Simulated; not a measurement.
Program: an electronic-structure code.

The input (input.yaml):

```yaml
accuracy: low
crystal:
  lattice:
    - [6.330484, 0.0, 0.0]
    - [0.0, 6.330484, 0.0]
    - [0.0, 0.0, 17.747863]
  atoms:
    - { symbol: Sc, position: [0.01656391, 0.01378715, 0.22563586] }
    - { symbol: Zn, position: [0.0, 0.0, 0.0563448] }
    - { symbol: Pd, position: [0.76051512, 0.73996762, 0.14879362] }
    - { symbol: Pd, position: [0.24885429, 0.72767118, 0.13242451] }
    - { symbol: Sc, position: [0.54489986, 0.512492, 0.2316889] }
    - { symbol: Zn, position: [0.5, 0.5, 0.0563448] }
    - { symbol: Pd, position: [0.32761624, 0.20157947, 0.13482798] }
    - { symbol: Pd, position: [0.74497377, 0.25386187, 0.13471509] }
    - { symbol: Sc, position: [0.0, 0.5, 0.0563448] }
    - { symbol: Zn, position: [0.04785782, 0.46850907, 0.21556525] }
    - { symbol: Pd, position: [0.78314941, 0.24279182, 0.2981226] }
    - { symbol: Pd, position: [0.29709842, 0.23677009, 0.31123599] }
    - { symbol: Sc, position: [0.5, 0.0, 0.0563448] }
    - { symbol: Zn, position: [0.51460701, -0.02487992, 0.24454456] }
    - { symbol: Pd, position: [0.21411597, 0.71544474, 0.29941904] }
    - { symbol: Pd, position: [0.82652182, 0.76771603, 0.31273381] }
    - { symbol: C, position: [0.48739325, 0.33669567, 0.52947354] }
    - { symbol: H, position: [0.40466926, 0.18735986, 0.52458531] }
    - { symbol: H, position: [0.60772917, 0.31951284, 0.57430823] }
    - { symbol: H, position: [0.55003469, 0.35319135, 0.4718258] }
    - { symbol: H, position: [0.41675556, 0.48596267, 0.54868342] }
basis:
  ecutwfc: 420.0
kpoints:
  mp_grid: { grid: [3, 3, 1] }
hamiltonian:
  xc: pbesol
scf:
  occupations: { method: fermi_dirac, width: 0.1 }
  lower_state_search: "off"
  max_iter: 71
md:
  timestep: 0.5
  n_steps: 25
  ensemble: nve
  temperature: 30000.0
  initial_velocities: maxwell_boltzmann
  seed: 231074
  constraints: [{ sites: [1, 5, 8, 12] }]
```

Command:

```bash
$ dft run input.yaml --threads 4 --pin off --max-ram 10240MiB --backend cpu --events-out ev --progress --plain --runs-dir out
```

Q: Is this a sound run?

A: The starting temperature is far beyond what bonds survive. The program accepted the input, but its numbers aren't properties of this system. The run went to its last step.

```
md step     0: t =     0.00 fs  T = 30000.0 K  F+E_penalty+E_count = -77134.50704518 eV  E_kin = 65.922599 eV  conserved = -77068.58444572 eV  (12 SCF iters)
md step     1: t =     0.50 fs  T = 29841.7 K  F+E_penalty+E_count = -77134.15023465 eV  E_kin = 65.574661 eV  conserved = -77068.57557385 eV  (9 SCF iters)
md step     2: t =     1.00 fs  T = 29469.1 K  F+E_penalty+E_count = -77133.31361747 eV  E_kin = 64.756025 eV  conserved = -77068.55759211 eV  (9 SCF iters)
md step     3: t =     1.50 fs  T = 28990.1 K  F+E_penalty+E_count = -77132.24338853 eV  E_kin = 63.703322 eV  conserved = -77068.54006687 eV  (9 SCF iters)
md step     4: t =     2.00 fs  T = 28501.7 K  F+E_penalty+E_count = -77131.16713272 eV  E_kin = 62.630312 eV  conserved = -77068.53682090 eV  (9 SCF iters)
md step     5: t =     2.50 fs  T = 28030.8 K  F+E_penalty+E_count = -77130.13591408 eV  E_kin = 61.595338 eV  conserved = -77068.54057563 eV  (7 SCF iters)
md step     6: t =     3.00 fs  T = 27561.0 K  F+E_penalty+E_count = -77129.10374095 eV  E_kin = 60.563093 eV  conserved = -77068.54064759 eV  (6 SCF iters)
md step     7: t =     3.50 fs  T = 27088.5 K  F+E_penalty+E_count = -77128.06189007 eV  E_kin = 59.524816 eV  conserved = -77068.53707409 eV  (7 SCF iters)
md step     8: t =     4.00 fs  T = 26629.5 K  F+E_penalty+E_count = -77127.04971053 eV  E_kin = 58.516240 eV  conserved = -77068.53347079 eV  (6 SCF iters)
md step     9: t =     4.50 fs  T = 26203.1 K  F+E_penalty+E_count = -77126.11076061 eV  E_kin = 57.579254 eV  conserved = -77068.53150627 eV  (6 SCF iters)
md step    10: t =     5.00 fs  T = 25820.1 K  F+E_penalty+E_count = -77125.26871430 eV  E_kin = 56.737605 eV  conserved = -77068.53110891 eV  (9 SCF iters)
md step    11: t =     5.50 fs  T = 25482.1 K  F+E_penalty+E_count = -77124.52656897 eV  E_kin = 55.994838 eV  conserved = -77068.53173080 eV  (6 SCF iters)
md step    12: t =     6.00 fs  T = 25184.2 K  F+E_penalty+E_count = -77123.87332351 eV  E_kin = 55.340336 eV  conserved = -77068.53298752 eV  (5 SCF iters)
md step    13: t =     6.50 fs  T = 24917.5 K  F+E_penalty+E_count = -77123.28904208 eV  E_kin = 54.754269 eV  conserved = -77068.53477261 eV  (6 SCF iters)
md step    14: t =     7.00 fs  T = 24669.5 K  F+E_penalty+E_count = -77122.74644097 eV  E_kin = 54.209309 eV  conserved = -77068.53713223 eV  (5 SCF iters)
md step    15: t =     7.50 fs  T = 24424.5 K  F+E_penalty+E_count = -77122.21077808 eV  E_kin = 53.670778 eV  conserved = -77068.54000032 eV  (5 SCF iters)
md step    16: t =     8.00 fs  T = 24164.2 K  F+E_penalty+E_count = -77121.64183611 eV  E_kin = 53.098998 eV  conserved = -77068.54283854 eV  (5 SCF iters)
md step    17: t =     8.50 fs  T = 23872.7 K  F+E_penalty+E_count = -77121.00282926 eV  E_kin = 52.458388 eV  conserved = -77068.54444173 eV  (6 SCF iters)
md step    18: t =     9.00 fs  T = 23543.1 K  F+E_penalty+E_count = -77120.27775876 eV  E_kin = 51.734135 eV  conserved = -77068.54362331 eV  (6 SCF iters)
md step    19: t =     9.50 fs  T = 23184.0 K  F+E_penalty+E_count = -77119.48596076 eV  E_kin = 50.945041 eV  conserved = -77068.54091972 eV  (6 SCF iters)
md step    20: t =    10.00 fs  T = 22814.3 K  F+E_penalty+E_count = -77118.67118808 eV  E_kin = 50.132552 eV  conserved = -77068.53863586 eV  (10 SCF iters)
md step    21: t =    10.50 fs  T = 22449.6 K  F+E_penalty+E_count = -77117.86831928 eV  E_kin = 49.331143 eV  conserved = -77068.53717606 eV  (6 SCF iters)
md step    22: t =    11.00 fs  T = 22098.9 K  F+E_penalty+E_count = -77117.09533775 eV  E_kin = 48.560616 eV  conserved = -77068.53472186 eV  (7 SCF iters)
md step    23: t =    11.50 fs  T = 21771.2 K  F+E_penalty+E_count = -77116.37377602 eV  E_kin = 47.840393 eV  conserved = -77068.53338300 eV  (7 SCF iters)
md step    24: t =    12.00 fs  T = 21466.5 K  F+E_penalty+E_count = -77115.70790610 eV  E_kin = 47.170856 eV  conserved = -77068.53705041 eV  (8 SCF iters)
md step    25: t =    12.50 fs  T = 21162.5 K  F+E_penalty+E_count = -77115.04558478 eV  E_kin = 46.502877 eV  conserved = -77068.54270827 eV  (10 SCF iters)
```

The PBEsol dynamics run behind this (21 atoms in its input) took 3.1 min of wall time on 4 threads of Intel Xeon 6975P-C (Granite Rapids), with a peak memory of 2.6 GiB. The host was shared with other jobs. The program was a development build.
